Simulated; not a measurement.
# LuTl3: stress in a strained cell

LuTl3 is deformed so: equal xx and yy strain of -1 %. What stress and forces result, by LAPW, PAW and all-electron datasets made for the crystal?

Program: an electronic-structure code. Level of theory: DFT PBEsol, scalar-relativistic. These are calculated values, not measurements.

## (1) Starting point

It takes space group Pm-3m (No. 221, cubic). Conventional cell: a = 4.653 Å, b = 4.653 Å, c = 4.653 Å, α = 90.00°, β = 90.00°, γ = 90.00°. Lu (site symmetry m-3m) has 12 Tl at 3.29 Å in its first shell of neighbours. Tl (site symmetry 4/mmm) has 4 Lu at 3.29 Å and 8 Tl at 3.29 Å in its first shell of neighbours.

Coordinates:

```xyz
4
Lattice="4.6530 0.0000 0.0000 0.0000 4.6530 0.0000 0.0000 0.0000 4.6530" Properties=species:S:1:pos:R:3 pbc="T T T"
Lu    0.0000    0.0000    0.0000
Tl    0.0000    2.3265    2.3265
Tl    2.3265    0.0000    2.3265
Tl    2.3265    2.3265    0.0000
```

Atoms are numbered in the order of the input: Lu1, Tl2, Tl3, Tl4.

## (2) After the deformation

Space group Pm-3m before, P4/mmm after.

## (3) All-electron LAPW

input.yaml reads:

```yaml
crystal:
  lattice:
    - [4.60647, 0.0, 0.0]
    - [0.0, 4.60647, 0.0]
    - [0.0, 0.0, 4.653]
  atoms:
    - { symbol: Lu, position: [0.0, 0.0, 0.0] }
    - { symbol: Tl, position: [0.0, 0.5, 0.5] }
    - { symbol: Tl, position: [0.5, 0.0, 0.5] }
    - { symbol: Tl, position: [0.5, 0.5, 0.0] }
kpoints:
  mp_grid: { grid: [7, 7, 7] }
  band_path:
    path:
      - [0.0, 0.0, 0.0]
      - [0.0, 0.5, 0.0]
      - [0.5, 0.5, 0.0]
      - [0.0, 0.0, 0.0]
      - [0.0, 0.0, 0.5]
      - [0.0, 0.5, 0.5]
      - [0.5, 0.5, 0.5]
      - [0.0, 0.0, 0.5]
      - [0.0, 0.5, 0.0]
    npoints: 5
scf:
  occupations: { method: fermi_dirac, width: 0.08 }
hamiltonian:
  xc: pbesol
  pseudopotentials: { kind: all_electron, lapw: { basis_error: 0.001 } }
output:
  forces: true
  stress: true
  eigenvalues: true
```

Command:

```sh
$ dft run input.yaml --threads 1 --pin off --max-ram 4096MiB --backend cpu --events-out ev --progress --plain --runs-dir out
```

The program printed (excerpt; [...] marks lines left out):

```text
LAPW: plane waves up to 7.103 Å⁻¹, error target 1.0e-3 eV per atom; small_component_spin mean_spin; Lu in spheres of 1.648 Å, 35 of its electrons in bands, Dirac shells []; Tl in spheres of 1.609 Å, 35 of its electrons in bands, Dirac shells []
[...]
Pseudopotentials: kind: all_electron
Pseudopotential: Lu, LAPW, valence charge 35, Koelling and Harmon's equation, gaussian nucleus
Pseudopotential: Tl, LAPW, valence charge 35, Koelling and Harmon's equation, gaussian nucleus
Functional definition: PBEsol
[...]
Crystal: 4 atoms, lattice volume = 98.735 Å³
Basis set: ecut = 192.224986403654 eV, 619 PW (Γ), exchange–correlation at level 2
Bands: 84, of which v1, the nominal top of the filled ones, is band 70 counted from 1 (69 counted from 0)
Symmetry: 16 space group operations
Space group: P4/mmm (ITA 123), of the structure as read, at distance tolerance 4.6e-5 Å
k-points: 40 of 343
[...]
SCF iter   1: F=—  HF=-2048006.596376 eV  |F-HF|=—  |Δ(HF+E_count)|=         —  Δρ=1.09e-2  dr2=1.50e-1  ethr=1.07e-4  ⟨swp⟩=2.9  Hψ=20745  notcnv=0
[...]
SCF iter  13: F=-2048006.278241 eV  HF=-2048006.278241 eV  |F-HF|=2.79e-8  |Δ(HF+E_count)|=   8.03e-8  Δρ=3.71e-6  dr2=1.18e-8  ethr=3.86e-11  ⟨swp⟩=2.0  Hψ=10146  notcnv=0
[...]
NSCF: frozen V_eff on 41 k-points
SCF converged after 13 iterations
Free energy (F): -2048006.278241 eV
[...]
E sigma→0 (E₀):  -2048006.259582 eV
Entropy (-TS):   -0.037317 eV (-9.329 meV/atom)
Fermi energy:    18.523796 eV
[...]
--- Forces (eV/Å), atoms counted from 1 ---
  atom   1  Lu    -0.00000000    -0.00000000     0.00000000
  atom   2  Tl     0.00000000     0.00000000     0.00000000
  atom   3  Tl    -0.00000000    -0.00000000     0.00000000
  atom   4  Tl     0.00000000     0.00000000     0.00000000
[...]
--- Stress (GPa, compression-positive) ---
        0.885795       0.000000       0.000000
        0.000000       0.885795       0.000000
        0.000000       0.000000       0.786352
  P = ⅓ Tr σ = 0.8526 GPa (8.526 kbar)
--- Band table (eV; the first three rows and the last of 40) ---
[...]
```

It took 2.3 min on 1 thread of Arm Neoverse V1, shared host; peak memory 0.65 GiB.

In short: pressure 0.85 GPa; no gap.

## (4) Frozen-core PAW

input.yaml reads:

```yaml
crystal:
  lattice:
    - [4.60647, 0.0, 0.0]
    - [0.0, 4.60647, 0.0]
    - [0.0, 0.0, 4.653]
  atoms:
    - { symbol: Lu, position: [0.0, 0.0, 0.0] }
    - { symbol: Tl, position: [0.0, 0.5, 0.5] }
    - { symbol: Tl, position: [0.5, 0.0, 0.5] }
    - { symbol: Tl, position: [0.5, 0.5, 0.0] }
kpoints:
  mp_grid: { grid: [7, 7, 7] }
scf:
  occupations: { method: fermi_dirac, width: 0.08 }
hamiltonian:
  xc: pbesol
  pseudopotentials: { kind: paw }
output:
  forces: true
  stress: true
  eigenvalues: true
  efg: { contact_densities: true }
  write_density: true
  write_potential: true
  elf: true
  volumetric_format: npy
```

Command:

```sh
$ dft run input.yaml --threads 1 --pin off --max-ram 4096MiB --backend cpu --events-out ev --progress --plain --runs-dir out
```

The program printed (excerpt; [...] marks lines left out):

```text
Lu, Tl: output.efg is read without spin–orbit coupling, which moves field gradients at and beside such atoms by some per cent and up to a factor of two; PAW files take it under magnetization.noncollinear and magnetization.spin_orbit
[...]
Pseudopotentials: kind: paw
Pseudopotential: Lu, paw, valence charge 25, recommended cutoff 420 eV (normal)
Pseudopotential: Tl, paw, valence charge 13, recommended cutoff 420 eV (normal)
Functional definition: PBEsol
[...]
Crystal: 4 atoms, lattice volume = 98.735 Å³
Basis set: ecut = 420 eV, 1935 PW (Γ), exchange–correlation on 64×64×64 points (8 copies of the dense FFT grid, shifted against one another)
Bands: 39, of which v1, the nominal top of the filled ones, is band 32 counted from 1 (31 counted from 0)
Symmetry: 16 space group operations
Space group: P4/mmm (ITA 123), of the structure as read, at distance tolerance 4.6e-5 Å
k-points: 40 of 343
[...]
--- Stress (GPa, compression-positive) ---
        0.875152       0.000000       0.000000
        0.000000       0.875152       0.000000
        0.000000       0.000000       0.775738
  P = ⅓ Tr σ = 0.8420 GPa (8.420 kbar)
--- PAW observables at the nuclei: V_zz in 10²¹ V/m², potentials from the cell's mean, atoms counted from 1 ---
  atom   1  Lu V_zz =    +0.621755   η = 0.0000   by run symmetry: allowed
            electrostatic potential = -13872.105892 V   contact ρ = 6956013.971731 e/Å³
  atom   2  Tl V_zz =   +25.620701   η = 0.0113   by run symmetry: allowed
            electrostatic potential = -17138.560956 V   contact ρ = 15264392.195821 e/Å³
  atom   3  Tl V_zz =   +25.620701   η = 0.0113   by run symmetry: allowed
            electrostatic potential = -17138.560956 V   contact ρ = 15264392.195821 e/Å³
  atom   4  Tl V_zz =   +26.621260   η = 0.0000   by run symmetry: allowed
            electrostatic potential = -17138.571744 V   contact ρ = 15264394.530392 e/Å³
--- Band table (eV; the first three rows and the last of 40) ---
[...]
```

It took 19 s on 1 thread of Arm Neoverse V1, shared host; peak memory 0.51 GiB.

Read from it: pressure 0.84 GPa; no gap; Vzz Lu1 0.62 (η = 0.00), Tl2 25.62 (η = 0.01), Tl4 26.62 (η = 0.00) (10²¹ V/m²).

Density in a lattice plane of the grid's cell (edges 4.61 and 4.65 Å, at 0.000 of the third edge), which holds Lu and Tl.

Ten even steps from ' ' (0.08 e/Å³) to '@' (47.50 e/Å³):
```
##++--..                                  ..--++
--::..                                      ..::
                                                
                                                
                                                
                                                
                                                
                                                
                      ......                    
                    ..........                  
                      ......                    
                                                
                                                
                                                
                                                
                                                
                                                
--::..                                      ..::
##++--..                                  ..--++
@@##==..                                  ..==##
```
Columns run along the first of these edges and rows up along the second, over one cell in 24 and 20 even steps from the bottom left corner. Atoms in the plane (fractional): Lu at (0.00, 0.00), Tl at (0.50, 0.50).

ELF in the same plane.

Ten even steps from ' ' (0.01) to '@' (0.87):
```
@@@@@@@@##--..  ....::::::::::....  ..--##@@@@@@
@@@@@@%%++::    ..::::::::::::::..    ::++%%@@@@
%%%%##++--......::--------------::......--++##%%
====--::......::------------------::......::--==
....    ....----====----------====----....    ..
      ..::--==========================--::..    
......::----==========------==========----::....
..::::::------====--::......::--====------::::::
::::::--------====::          ::====--------::::
::::::--------====::          ::====--------::::
::::::--------====::          ::====--------::::
..::::::------====--::......::--====------::::::
......::----==========------==========----::....
      ..::--==========================--::..    
....    ....----====----------====----....    ..
====--::......::------------------::......::--==
%%%%##++--......::--------------::......--++##%%
@@@@@@%%++::    ..::::::::::::::..    ::++%%@@@@
@@@@@@@@##--..  ....::::::::::....  ..--##@@@@@@
@@@@@@@@%%==..    ..::::::::::..    ..==%%@@@@@@
```
Columns run along the first of these edges and rows up along the second, over one cell in 24 and 20 even steps from the bottom left corner. Atoms in the plane (fractional): Lu at (0.00, 0.00), Tl at (0.50, 0.50).

Both are smooth fields of the valence electrons: close to the nuclei they are not physical.

## (5) Datasets made for this crystal

input.yaml: that of step 4 with these lines changed.

```diff
@@ -16,3 +16,3 @@
   xc: pbesol
-  pseudopotentials: { kind: paw }
+  pseudopotentials: { kind: all_electron, datasets: crystal }
 output:
@@ -22,5 +22 @@
   efg: { contact_densities: true }
-  write_density: true
-  write_potential: true
-  elf: true
-  volumetric_format: npy
```

Command:

```sh
$ dft run input.yaml --threads 1 --pin off --max-ram 4096MiB --backend cpu --events-out ev --progress --plain --runs-dir out
```

The program printed (excerpt; [...] marks lines left out):

```text
[...]
Lu, Tl: output.efg is read without spin–orbit coupling, which moves field gradients at and beside such atoms by some per cent and up to a factor of two; PAW files take it under magnetization.noncollinear and magnetization.spin_orbit
[...]
Pseudopotentials: kind: all_electron
Pseudopotential: Lu, paw, valence charge 25, recommended cutoff 340 eV (normal), Koelling and Harmon's equation, gaussian nucleus
Pseudopotential: Tl, paw, valence charge 13, recommended cutoff 340 eV (normal), Koelling and Harmon's equation, gaussian nucleus
Functional definition: PBEsol
[...]
Crystal: 4 atoms, lattice volume = 98.735 Å³
Basis set: ecut = 340 eV, 1365 PW (Γ), exchange–correlation on 60×60×60 points (8 copies of the dense FFT grid, shifted against one another)
Bands: 39, of which v1, the nominal top of the filled ones, is band 32 counted from 1 (31 counted from 0)
[...]
--- Stress (GPa, compression-positive) ---
        0.884195       0.000000       0.000000
        0.000000       0.884195       0.000000
        0.000000       0.000000       0.784652
  P = ⅓ Tr σ = 0.8510 GPa (8.510 kbar)
--- PAW observables at the nuclei: V_zz in 10²¹ V/m², potentials from the cell's mean, atoms counted from 1 ---
  atom   1  Lu V_zz =    +0.649105   η = 0.0000   by run symmetry: allowed
            electrostatic potential = -13869.426996 V   contact ρ = 6952892.923753 e/Å³
  atom   2  Tl V_zz =   +25.551076   η = 0.0114   by run symmetry: allowed
            electrostatic potential = -17135.590850 V   contact ρ = 15254174.779221 e/Å³
  atom   3  Tl V_zz =   +25.551076   η = 0.0114   by run symmetry: allowed
            electrostatic potential = -17135.590849 V   contact ρ = 15254174.779297 e/Å³
  atom   4  Tl V_zz =   +26.526709   η = 0.0000   by run symmetry: allowed
            electrostatic potential = -17135.601995 V   contact ρ = 15254177.077540 e/Å³
--- Band table (eV; the first three rows and the last of 40) ---
[...]
```

Wall time 37 s (1 thread of Arm Neoverse V1, shared host); peak memory 0.83 GiB.

This run gives: pressure 0.85 GPa; no gap; Vzz Lu1 0.65 (η = 0.00), Tl2 25.55 (η = 0.01), Tl4 26.53 (η = 0.00) (10²¹ V/m²).

## (6) Side by side

Stress (GPa, compression positive):

| method | xx | yy | zz | yz | xz | xy |
| --- | --- | --- | --- | --- | --- | --- |
| LAPW | 0.89 | 0.89 | 0.79 | 0.00 | 0.00 | 0.00 |
| PAW | 0.88 | 0.88 | 0.78 | 0.00 | 0.00 | 0.00 |
| crystal datasets | 0.88 | 0.88 | 0.78 | 0.00 | 0.00 | 0.00 |

| method | pressure (GPa) | Vzz Lu1 (10²¹ V/m²) | Vzz Tl2 (10²¹ V/m²) | Vzz Tl4 (10²¹ V/m²) | SCF cycles, by the record's count |
| --- | --- | --- | --- | --- | --- |
| LAPW | 0.85 | – | – | – | 13 |
| PAW | 0.84 | 0.62 | 25.62 | 26.62 | 8 |
| crystal datasets | 0.85 | 0.65 | 25.55 | 26.53 | 10 |

## (7) Summary of results

| quantity | value |
| --- | --- |
| pressure | LAPW 0.85, PAW 0.84, crystal datasets 0.85 GPa |
| largest shear or deviatoric stress (LAPW) | 0.07 GPa |

**Reading.** The largest part of the stress beyond the pressure is 0.07 GPa in size, in the zz component; the atoms are carried along and not relaxed. No run of the undeformed cell stands beside it, so pressure and stress hold what the given cell had before the change, as far as its symmetry allows. PAW: stress within 0.02 GPa of LAPW. Crystal datasets: stress within 0.01 GPa of LAPW. Spin-orbit coupling is left out, though the cell holds Tl; in elements this heavy it can shift bands and gaps by tenths of an eV.
